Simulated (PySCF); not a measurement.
**C9H8O: geometry, NMR shifts and electronic excitations**

Aim: predict the NMR shifts and electronic excitations of C9H8O (`C=CC(=O)c1ccccc1`).

The runs use PySCF 2.14.0, with density-fitted response routines of our own; the level of theory stands in each step. All values are computed, except where a source is named. Atoms are numbered from 0 throughout.

**1. Starting geometry**

18 atoms, charge 0, multiplicity 1; geometry from: GFN2-xTB.

Bonds of the start (Å): C0–C1 1.33, C1–C2 1.48, C2–O3 1.22, C2–C4 1.49, C4–C5 1.40, C5–C6 1.38, C6–C7 1.39, C7–C8 1.39, C8–C9 1.38, C9–C4 1.39, C0–H10 1.08, C0–H11 1.08, C1–H12 1.08, C5–H13 1.08, C6–H14 1.08, C7–H15 1.08, C8–H16 1.08, C9–H17 1.08.

**2. Relaxing the molecule at PBE0-D3(BJ)/def2-SVP**

The job: settings as JSON, then the geometry in Å.

```
{"job": {"xc": "PBE0", "basis": "def2-SVP", "d3": "d3bj", "grid": 1, "kind": "geom"}, "charge": 0, "multiplicity": 1}
C      3.548909    -0.685062     0.051479
C      2.225530    -0.781306     0.093357
C      1.380146     0.420075    -0.101544
O      1.883943     1.510075    -0.303189
C     -0.100895     0.272158    -0.046500
C     -0.852982     1.435121    -0.233919
C     -2.232115     1.404462    -0.201600
C     -2.889741     0.205001     0.019697
C     -2.157720    -0.955921     0.206353
C     -0.774991    -0.928183     0.174483
H      4.197393    -1.533665     0.188571
H      4.014100     0.271614    -0.125717
H      1.746947    -1.730607     0.270160
H     -0.322115     2.360070    -0.404600
H     -2.797290     2.312832    -0.348083
H     -3.969037     0.174307     0.046389
H     -2.668916    -1.891759     0.378921
H     -0.239924    -1.852896     0.324088
```

**Question.** This job is followed by: GIAO PBE0/pcSseg-1 NMR shielding, non-relativistic, gas phase; TDDFT wB97X-D/def2-SVPD, vertical, gas phase, core orbitals frozen in the response; GIAO KT2/pcSseg-1 NMR shielding, non-relativistic, gas phase. Predict these results of the whole session: point group; rotational constants (main isotopes); ¹³C shifts against TMS (PBE0/pcSseg-1, means over atoms taken as alike); ¹H shifts against TMS (PBE0/pcSseg-1, means over atoms taken as alike); ¹⁷O shifts against H2O (PBE0/pcSseg-1); lowest singlet (wB97X-D/def2-SVPD); brightest single state of those computed; lowest triplet; vertical ionisation energy (ΔSCF); vertical electron affinity (ΔSCF); range of the shift of O3.

As calculated:

| quantity | value |
| --- | --- |
| point group | Cs |
| rotational constants (main isotopes) | 3.52, 0.84, 0.68 GHz |
| ¹³C shifts against TMS (PBE0/pcSseg-1, means over atoms taken as alike) | 186.6, 141.8, 139.6, 139.2, 135.0, 133.8, 133.5 ppm |
| ¹H shifts against TMS (PBE0/pcSseg-1, means over atoms taken as alike) | 8.39, 7.65, 7.62, 7.51, 7.29, 6.29 ppm |
| ¹⁷O shifts against H2O (PBE0/pcSseg-1) | 579.4 ppm |
| measured, and computed on the same scale | H12 δ 7.20, 7.51; H10 δ 5.81, 6.29; H11 δ 6.52, 7.29 ppm |
| lowest singlet (wB97X-D/def2-SVPD) | 3.60 eV (344 nm), f = 0.000 |
| brightest single state of those computed | state 3, 5.13 eV, f = 0.337 |
| lowest triplet | 3.19 eV |
| vertical ionisation energy (ΔSCF) | 9.39 eV |
| vertical electron affinity (ΔSCF) | 0.49 eV |
| range of the shift of O3 | 522.7 to 579.4 ppm |

In words: Relaxing lowered the energy by 0.046 eV in 4 steps; the close pair that moved most is C0–H11, from 1.078 to 1.094 Å. C2 (ketone carbonyl carbon) lies farthest downfield among carbon, at 186.6 ppm; low-lying n→π* states of the double bond to the heteroatom give a large paramagnetic term (-246 ppm). At PBE0/pcSseg-1: Shielding is most anisotropic at O3 (span 1208 ppm, paramagnetic term -646 ppm). 3 measured ¹H shifts can be compared: mean absolute error 0.52 ppm, mean signed error +0.52 ppm. Vibration, temperature and solvent are missing from the calculation, and it holds one conformer, so part of the miss against the measured shifts is not the functional's. The first singlet state (HOMO−2→LUMO 0.90) lies at 3.60 eV and is dark; of the 10 states computed, the strongest absorption comes from state 3 at 5.13 eV. The lowest triplet lies 0.42 eV below the lowest singlet (triplets in Tamm-Dancoff, singlets in full TDDFT). ΔSCF puts the ionisation energy at 9.39 eV, 0.04 eV above −ε(HOMO). In ppm, O3 moves most: its shift spreads over 56.7 ppm, from 522.7 (KT2/pcSseg-1) to 579.4 (PBE0/pcSseg-1).

**Sources of the measured values.**

Pretsch, Buehlmann, Badertscher, Structure Determination of Organic Compounds, 4th ed. (2009) reports, for a solution: ¹H shift of H12 against TMS 7.2 ppm; ¹H shift of H10 against TMS 5.81 ppm; ¹H shift of H11 against TMS 6.52 ppm.

Wall-clock times with 18 atoms in the input: PBE0/pcSseg-1 NMR shielding, 55 s; KT2/pcSseg-1 NMR shielding, 86 s; PBE0-D3(BJ)/def2-SVP geometry optimisation, 2 min; TDDFT wB97X-D/def2-SVPD, 15 min. They ran on one thread (processor not recorded). The times give a sense of scale, and aren't a controlled comparison.
